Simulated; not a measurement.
# AgO: gaps at several levels of theory, part 2 of 2

The task, for AgO: read the levels at named points of the zone under several functionals.

DFT PBEsol, scalar-relativistic, plane waves, PAW. The steps go on from the part before. Steps at another level of theory say so in their titles or inputs.

**4. Levels with PBEsol, spin-orbit coupling**

input.yaml reads:

```yaml
crystal:
  lattice:
    - [5.7529271871, 0.0, -0.0355780708]
    - [0.0, 3.5344048325, 0.0]
    - [-1.6675667444, 0.0, 5.25630024]
  atoms:
    - { symbol: Ag, position: [0.0, 0.0, 0.0] }
    - { symbol: Ag, position: [0.0, 0.5, 0.5] }
    - { symbol: Ag, position: [0.5, 0.0, 0.5] }
    - { symbol: Ag, position: [0.5, 0.5, 0.0] }
    - { symbol: O, position: [0.2913712742, 0.330587708, 0.2167147729] }
    - { symbol: O, position: [0.7086287258, 0.830587708, 0.2832852271] }
    - { symbol: O, position: [0.7086287258, 0.669412292, 0.7832852271] }
    - { symbol: O, position: [0.2913712742, 0.169412292, 0.7167147729] }
basis:
  ecutwfc: 420
kpoints:
  mp_grid: { grid: [6, 10, 8] }
  band_path:
    path:
      - [0.0, 0.0, 0.0]
      - [0.0, 0.5, 0.0]
      - [0.0, 0.5, 0.5]
      - [0.0, 0.0, 0.5]
      - [-0.5, 0.0, 0.5]
      - [-0.5, 0.5, 0.5]
      - [-0.5, 0.5, 0.0]
      - [-0.5, 0.0, 0.0]
      - [0.257812, 0.174479, -0.341146]
    npoints: 1
hamiltonian:
  xc: pbesol
scf:
  occupations: { method: gaussian, width: 0.01 }
  n_extra_bands: 14
output:
  eigenvalues: true
magnetization:
  noncollinear: true
  spin_orbit: true
```

Run with:

```
> dft run input.yaml --threads 4 --pin off --max-ram 10240MiB --backend cpu --events-out ev --progress --plain --runs-dir out
```

The log of the run:

```text
Warning: RAYON_NUM_THREADS=4 ignored (pool sized by the plan → 4); use --threads N
scf.n_extra_bands = 14 over 100 filled bands (N_el = 100.0): the run solves 114 bands
Engine: dft, x86_64-unknown-linux-gnu
Pseudopotentials: kind: paw_fr
Pseudopotential: Ag, paw_fr, valence charge 19, recommended cutoff 420 eV (normal), Ag.paw#standard-fr
Pseudopotential: O, paw_fr, valence charge 6, recommended cutoff 420 eV (normal), O.paw#standard-fr
Functional definition: PBEsol
  exchange = pbesol_x
  correlation = pbesol_c
non-collinear run that drives no moment, with spin-orbit: no starting moment large enough to seed its density (crystal.atoms[].spin), no starting occupations that ask for one, no magnetisation constraint and no magnetic field, so the semilocal B_xc is pinned to zero
Crystal: 8 atoms, lattice volume = 106.668 Å³
Basis set: ecut = 420 eV, 2073 PW (Γ)
Bands: 114, of which v1, the nominal top of the filled ones, is band 100 counted from 1 (99 counted from 0)
Symmetry: 4 space group operations + 4 with time reversal
Magnetic group: BNS 14.76 (UNI 83), of the structure as read, at distance tolerance 4.7e-5 Å
k-points: 156 of 480
Projection manifold: j_resolved (fully-relativistic pseudo-atomic orbitals)
Non-local potential: Ag, projectors of the file, l = 0: 3, l = 1: 4, l = 2: 4, l = 3: 2
Non-local potential: O, projectors of the file, l = 0: 2, l = 1: 4, l = 2: 2
PAW form: soft (Blöchl's): semilocal exchange-correlation on the pseudo side does not see the compensation charge
PAW frozen core: Ag, regenerated for the run's functional, and the local potential with it (the file was generated under x = pbe(κ = 0.804, μ = 0.2195149727645171), c = pbe(β = 0.06672455060314922))
PAW frozen core: O, regenerated for the run's functional, and the local potential with it (the file was generated under x = pbe(κ = 0.804, μ = 0.2195149727645171), c = pbe(β = 0.06672455060314922))
PAW one-centre angular grid: Ag, 590 points (default); XC on 96 Gauss nodes
PAW one-centre angular grid: O, 110 points (default); XC on 64 Gauss nodes
Initial density: superposition of atomic densities (chi_scale 0.1, normalization cell, long waves kept (reshape's long-wave potential 0.13 eV rms))
Initial wavefunctions: pseudopotential atomic-orbital guess
Functional: x = pbesol(κ = 0.804, μ = 0.12345679012345678), c = pbesol(β = 0.046)
SCF iter   1: F=—  HF=-32333.782039 eV  |F-HF|=—  |Δ(HF+E_count)|=         —  Δρ=8.56e-2  dr2=7.01e0  dr2_m=0.00e0 (ungated)  ethr=3.10e-3  |M|=0.00e0 ∫|m|=0.00e0 μB  |m|>n=0.0e0 m-floor=0.0e0 τ_xc=0.0e0  β_m=0.30  ⟨swp⟩=6.7  Hψ=40003  notcnv=0  defer=160
preconditioner: auto → Resta (q_TF=auto, 2.699 Å⁻¹)  ε∞=10.4  [insulator: Δε(μ)=0.563 eV  Ē_g=9.686 eV  σ=0.010 eV  W_gap=1.00  n_scr=34 (ndim 8)  ℏωp=29.6 eV  f_vac=0.000  D(μ)=0.00/eV (n_scr^D=0)  ε∞_Penn≈10.4]
spin=Noncollinear: Resta preconditioning applied to the charge; magnetization (m_x, m_y, m_z) channels mix plain (no charge-response kernel on spin).
SCF iter   2: F=—  HF=-32332.655714 eV  |F-HF|=—  |Δ(HF+E_count)|=    1.13e0  Δρ=4.90e-2  dr2=2.32e0  dr2_m=0.00e0 (ungated)  ethr=3.10e-3  |M|=0.00e0 ∫|m|=0.00e0 μB  |m|>n=0.0e0 m-floor=0.0e0 τ_xc=0.0e0  β_m=0.47  ⟨swp⟩=2.7  Hψ=13403  notcnv=0  defer=1446
SCF iter   3: F=—  HF=-32332.229691 eV  |F-HF|=—  |Δ(HF+E_count)|=   4.26e-1  Δρ=1.44e-2  dr2=1.47e-1  dr2_m=0.00e0 (ungated)  ethr=2.32e-3  |M|=0.00e0 ∫|m|=0.00e0 μB  |m|>n=0.0e0 m-floor=0.0e0 τ_xc=0.0e0  β_m=0.65  ⟨swp⟩=2.1  Hψ=12547  notcnv=0  defer=1450
SCF iter   4: F=—  HF=-32332.212926 eV  |F-HF|=—  |Δ(HF+E_count)|=   1.68e-2  Δρ=7.26e-3  dr2=9.88e-2  dr2_m=0.00e0 (ungated)  ethr=1.47e-4  |M|=0.00e0 ∫|m|=0.00e0 μB  |m|>n=0.0e0 m-floor=0.0e0 τ_xc=0.0e0  β_m=0.56  ⟨swp⟩=2.0  Hψ=17981  notcnv=0  defer=1480
SCF iter   5: F=—  HF=-32332.197455 eV  |F-HF|=—  |Δ(HF+E_count)|=   1.55e-2  Δρ=1.97e-3  dr2=8.50e-3  dr2_m=0.00e0 (ungated)  ethr=9.88e-5  |M|=0.00e0 ∫|m|=0.00e0 μB  |m|>n=0.0e0 m-floor=0.0e0 τ_xc=0.0e0  β_m=0.78  ⟨swp⟩=2.9  Hψ=12885  notcnv=0  defer=1480
SCF iter   6: F=—  HF=-32332.196508 eV  |F-HF|=—  |Δ(HF+E_count)|=   9.47e-4  Δρ=1.87e-3  dr2=3.47e-3  dr2_m=0.00e0 (ungated)  ethr=8.50e-6  |M|=0.00e0 ∫|m|=0.00e0 μB  |m|>n=0.0e0 m-floor=0.0e0 τ_xc=0.0e0  β_m=0.84  ⟨swp⟩=2.0  Hψ=13151  notcnv=0  defer=1480
SCF iter   7: F=—  HF=-32332.195899 eV  |F-HF|=—  |Δ(HF+E_count)|=   6.09e-4  Δρ=2.83e-4  dr2=8.67e-5  dr2_m=0.00e0 (ungated)  ethr=3.47e-6  |M|=0.00e0 ∫|m|=0.00e0 μB  |m|>n=0.0e0 m-floor=0.0e0 τ_xc=0.0e0  β_m=0.91  ⟨swp⟩=2.1  Hψ=11382  notcnv=0  defer=1480
SCF iter   8: F=—  HF=-32332.195851 eV  |F-HF|=—  |Δ(HF+E_count)|=   4.75e-5  Δρ=1.05e-4  dr2=1.45e-5  dr2_m=0.00e0 (ungated)  ethr=8.67e-8  |M|=0.00e0 ∫|m|=0.00e0 μB  |m|>n=0.0e0 m-floor=0.0e0 τ_xc=0.0e0  β_m=0.85  ⟨swp⟩=2.0  Hψ=13515  notcnv=0  defer=1480
SCF iter   9: F=—  HF=-32332.195849 eV  |F-HF|=—  |Δ(HF+E_count)|=   2.04e-6  Δρ=2.63e-5  dr2=9.10e-7  dr2_m=0.00e0 (ungated)  ethr=1.45e-8  |M|=0.00e0 ∫|m|=0.00e0 μB  |m|>n=0.0e0 m-floor=0.0e0 τ_xc=0.0e0  β_m=0.92  ⟨swp⟩=2.0  Hψ=12702  notcnv=0  defer=1480
SCF iter  10: F=-32332.195849 eV  HF=-32332.195849 eV  |F-HF|=2.03e-8  |Δ(HF+E_count)|=   3.97e-8  Δρ=8.08e-6  dr2=8.32e-8  dr2_m=0.00e0 (ungated)  ethr=1.00e-10  |M|=0.00e0 ∫|m|=0.00e0 μB  |m|>n=0.0e0 m-floor=0.0e0 τ_xc=0.0e0  ⟨swp⟩=8.2  Hψ=35400  notcnv=0
SCF 1 converged in 10 iterations: F = -32332.195849 eV  dr2 = 8.32e-8
NSCF: frozen V_eff on 9 k-points
SCF converged after 10 iterations
Magnetization: |M| = 0.0000 μB,  M = (+0.0000, +0.0000, +0.0000) μB
Absolute magnetization: 0.0000 μB (∫|m|)
  site 0: m = (+0.0000, +0.0000, +0.0000) μB, |m| = 0.0000 μB  (R = 0.86 Å)
  site 1: m = (+0.0000, +0.0000, +0.0000) μB, |m| = 0.0000 μB  (R = 0.86 Å)
  site 2: m = (+0.0000, +0.0000, +0.0000) μB, |m| = 0.0000 μB  (R = 0.83 Å)
  site 3: m = (+0.0000, +0.0000, +0.0000) μB, |m| = 0.0000 μB  (R = 0.83 Å)
  site 4: m = (+0.0000, +0.0000, +0.0000) μB, |m| = 0.0000 μB  (R = 0.83 Å)
  site 5: m = (+0.0000, +0.0000, +0.0000) μB, |m| = 0.0000 μB  (R = 0.83 Å)
  site 6: m = (+0.0000, +0.0000, +0.0000) μB, |m| = 0.0000 μB  (R = 0.83 Å)
  site 7: m = (+0.0000, +0.0000, +0.0000) μB, |m| = 0.0000 μB  (R = 0.83 Å)
Free energy (F): -32332.195849 eV
Harris-Foulkes:  -32332.195849 eV  (|F-HF|=2.03e-8)
Internal energy: -32332.195849 eV  (E = F + TS)
E sigma→0 (E₀):  -32332.195849 eV
Fermi energy:    11.945814 eV
--- Per-component energies (eV) ---
  E_band       = -1225.583720
  E_kinetic    = 2791.656146
  E_local      = -11287.904435  (includes V_loc(G=0)·N_el)
  E_nonlocal   = 520.701914
  E_hartree    = 4913.762011
  E_xc         = -1019.389793
  E_vxc        = -1302.482621  (∫ρ·V_xc dr)
  E_paw        = -15947.285329  (= ΣΔE_a)
  E_vpaw       = -1775.090827  (= ΣTr[D̂ρ^β])
  E_aug_tail   = 0.010775  (compensation charges beyond the density's cutoff)
  E_ewald      = -12305.187880
  E_core_change = 1.440742  (= ΣΔE_core)
  E_smearing   = -0.000000  (= −TS)
  E_closure    = -0.000000  (closes the sum)
  Σ components = -32332.195849   (vs F -32332.195849, Δ=0.00e0)
--- Band table (eV; the first three rows and the last of 156) ---
  k-point 0: bands = ["-80.2724", "-80.2724", "-80.2706", "-80.2706", "-78.6387", "-78.6387", "-78.6371", "-78.6371", "-47.3346", "-47.3346", "-47.3253", "-47.3253", "-45.7232", "-45.7232", "-45.7157", "-45.7157", "-42.3838", "-42.3838", "-42.3675", "-42.3675", "-41.9761", "-41.9761", "-41.9700", "-41.9700", "-40.6559", "-40.6559", "-40.6486", "-40.6486", "-40.5516", "-40.5516", "-40.5385", "-40.5385", "-6.8603", "-6.8603", "-6.0988", "-6.0988", "-5.8581", "-5.8581", "-5.7882", "-5.7882", "4.5621", "4.5621", "4.6518", "4.6518", "4.8884", "4.8884", "5.3474", "5.3474", "5.5499", "5.5499", "6.8970", "6.8970", "7.1232", "7.1232", "7.2510", "7.2510", "7.4405", "7.4405", "7.6317", "7.6317", "7.8991", "7.8991", "8.1259", "8.1259", "8.2210", "8.2210", "8.2637", "8.2637", "8.4271", "8.4271", "8.5434", "8.5434", "8.6986", "8.6986", "8.7974", "8.7974", "8.9350", "8.9350", "9.0755", "9.0755", "9.1771", "9.1771", "9.3238", "9.3238", "9.3711", "9.3711", "9.4597", "9.4597", "9.6940", "9.6940", "9.8509", "9.8509", "10.2409", "10.2409", "10.3965", "10.3965", "11.2483", "11.2483", "11.9138", "11.9138", "12.8785", "12.8785", "13.4239", "13.4239", "13.5223", "13.5223", "16.0237", "16.0237", "16.4160", "16.4160", "18.6278", "18.6278", "19.7391", "19.7391"]
  k-point 1: bands = ["-80.2724", "-80.2724", "-80.2707", "-80.2707", "-78.6387", "-78.6387", "-78.6372", "-78.6372", "-47.3342", "-47.3342", "-47.3256", "-47.3256", "-45.7229", "-45.7229", "-45.7160", "-45.7160", "-42.3832", "-42.3832", "-42.3681", "-42.3681", "-41.9759", "-41.9759", "-41.9703", "-41.9703", "-40.6556", "-40.6556", "-40.6489", "-40.6489", "-40.5512", "-40.5512", "-40.5391", "-40.5391", "-6.8248", "-6.8248", "-6.0921", "-6.0921", "-5.8683", "-5.8683", "-5.8322", "-5.8322", "4.6439", "4.6439", "4.7152", "4.7152", "4.9475", "4.9475", "5.3470", "5.3470", "5.5876", "5.5876", "6.8917", "6.8917", "7.0163", "7.0163", "7.3023", "7.3023", "7.3779", "7.3779", "7.5203", "7.5203", "7.7034", "7.7034", "8.0029", "8.0029", "8.1347", "8.1347", "8.2268", "8.2268", "8.4035", "8.4035", "8.5871", "8.5871", "8.6841", "8.6841", "8.8431", "8.8431", "8.9511", "8.9511", "9.1903", "9.1903", "9.2212", "9.2212", "9.3442", "9.3442", "9.4958", "9.4958", "9.5875", "9.5875", "9.7127", "9.7127", "9.8436", "9.8436", "10.1931", "10.1931", "10.3658", "10.3658", "11.3084", "11.3084", "11.8472", "11.8472", "12.7821", "12.7821", "13.3076", "13.3076", "13.6302", "13.6302", "16.1934", "16.1934", "16.2813", "16.2813", "18.9641", "18.9641", "19.4379", "19.4379"]
  k-point 2: bands = ["-80.2722", "-80.2722", "-80.2709", "-80.2709", "-78.6385", "-78.6385", "-78.6374", "-78.6374", "-47.3332", "-47.3332", "-47.3266", "-47.3266", "-45.7221", "-45.7221", "-45.7168", "-45.7168", "-42.3814", "-42.3814", "-42.3698", "-42.3698", "-41.9753", "-41.9753", "-41.9710", "-41.9710", "-40.6547", "-40.6547", "-40.6496", "-40.6496", "-40.5499", "-40.5499", "-40.5406", "-40.5406", "-6.7223", "-6.7223", "-6.0806", "-6.0806", "-5.9516", "-5.9516", "-5.8916", "-5.8916", "4.7666", "4.7666", "4.9814", "4.9814", "5.1332", "5.1332", "5.3299", "5.3299", "5.7214", "5.7214", "6.7504", "6.7504", "6.9758", "6.9758", "7.1047", "7.1047", "7.1260", "7.1260", "7.2984", "7.2984", "7.4920", "7.4920", "7.7592", "7.7592", "8.0220", "8.0220", "8.2283", "8.2283", "8.3689", "8.3689", "8.5656", "8.5656", "8.7362", "8.7362", "8.7941", "8.7941", "8.9777", "8.9777", "9.2328", "9.2328", "9.2922", "9.2922", "9.4630", "9.4630", "9.6228", "9.6228", "9.7731", "9.7731", "9.9882", "9.9882", "10.0547", "10.0547", "10.1103", "10.1103", "10.3237", "10.3237", "11.3442", "11.3442", "11.6653", "11.6653", "12.5581", "12.5581", "12.9588", "12.9588", "14.0138", "14.0138", "15.9632", "15.9632", "16.6554", "16.6554", "18.7939", "18.7939", "19.7560", "19.7560"]
  k-point 155: bands = ["-80.2713", "-80.2713", "-80.2713", "-80.2713", "-78.6377", "-78.6377", "-78.6377", "-78.6377", "-47.3321", "-47.3321", "-47.3299", "-47.3299", "-45.7209", "-45.7209", "-45.7206", "-45.7206", "-42.3835", "-42.3835", "-42.3695", "-42.3695", "-41.9816", "-41.9816", "-41.9709", "-41.9709", "-40.6588", "-40.6588", "-40.6500", "-40.6500", "-40.5513", "-40.5513", "-40.5430", "-40.5430", "-6.3467", "-6.3467", "-6.3466", "-6.3466", "-5.8265", "-5.8265", "-5.8064", "-5.8064", "4.5024", "4.5024", "4.6093", "4.6093", "5.1309", "5.1309", "5.1779", "5.1779", "6.1012", "6.1012", "6.1508", "6.1508", "7.1372", "7.1372", "7.1781", "7.1781", "7.3994", "7.3994", "7.5630", "7.5630", "7.9322", "7.9322", "8.0231", "8.0231", "8.3695", "8.3695", "8.3998", "8.3998", "8.4188", "8.4188", "8.4483", "8.4483", "8.7639", "8.7639", "8.8076", "8.8076", "8.9444", "8.9444", "8.9570", "8.9570", "9.0781", "9.0781", "9.2108", "9.2108", "9.2552", "9.2552", "9.3140", "9.3140", "9.5449", "9.5449", "9.5943", "9.5943", "10.3354", "10.3354", "10.3801", "10.3801", "11.8200", "11.8200", "11.8472", "11.8472", "12.9864", "12.9864", "13.0811", "13.0811", "16.4017", "16.4017", "16.4746", "16.4746", "17.8514", "17.8514", "17.8700", "17.8700", "19.1544", "19.1544"]
```

Wall time 3.7 min (4 threads of Intel Xeon at 2.50GHz (Skylake/Cascade Lake), shared host); peak memory 2.7 GiB.

Levels at named points, in eV from the top of the last band filled by count:

```csv
point,band 98,band 99,band 100,band 101,band 102,band 103
Γ,-0.67,0.00,0.00,0.96,0.96,1.51
Z,-0.94,-0.94,-0.94,1.13,1.13,1.13
D,-0.82,-0.79,-0.79,0.13,0.13,0.29
B,-0.65,-0.65,-0.65,0.39,0.39,0.39
A,-1.07,-1.07,-1.07,0.49,0.49,0.49
E,-0.09,-0.07,-0.07,1.07,1.07,1.17
C_2,-0.48,-0.48,-0.48,0.71,0.71,0.71
Y_2,-0.91,-0.41,-0.41,0.10,0.10,1.36
bottom*,-0.70,-0.48,-0.48,-0.02,-0.02,0.91
```

* Points where the relaxation's level has its edges, typed into the path; another level's edges can lie beside them.

**5. The ladder**

```csv
level,k mesh,gap (eV),least direct gap (eV),top at,bottom at,CPU time (s)
PBEsol,6×10×8,0.00,0.37,Γ,"(0.26, 0.17, -0.34)",110
r2SCAN,6×10×8,0.13,0.46,Γ,"(0.26, 0.17, -0.34)",240
"PBEsol, spin-orbit coupling",6×10×8,0.00,0.36,Γ,"(0.26, 0.17, -0.34)",750
```

Gaps are by band count over the mesh and the named points; a gap of 0 means that the bands overlap or touch.

**6. Results**

The summary covers parts 1 to 2.

```
                        quantity              value
                     gap, PBEsol            0.00 eV
                     gap, r2SCAN  0.13 eV, indirect
gap, PBEsol, spin-orbit coupling            0.00 eV
```

In words: The gap runs from 0.00 eV (PBEsol) to 0.13 eV (r2SCAN). PBEsol, spin-orbit coupling took about 6.5 times the CPU time of PBEsol, on unlike meshes where the table says so.
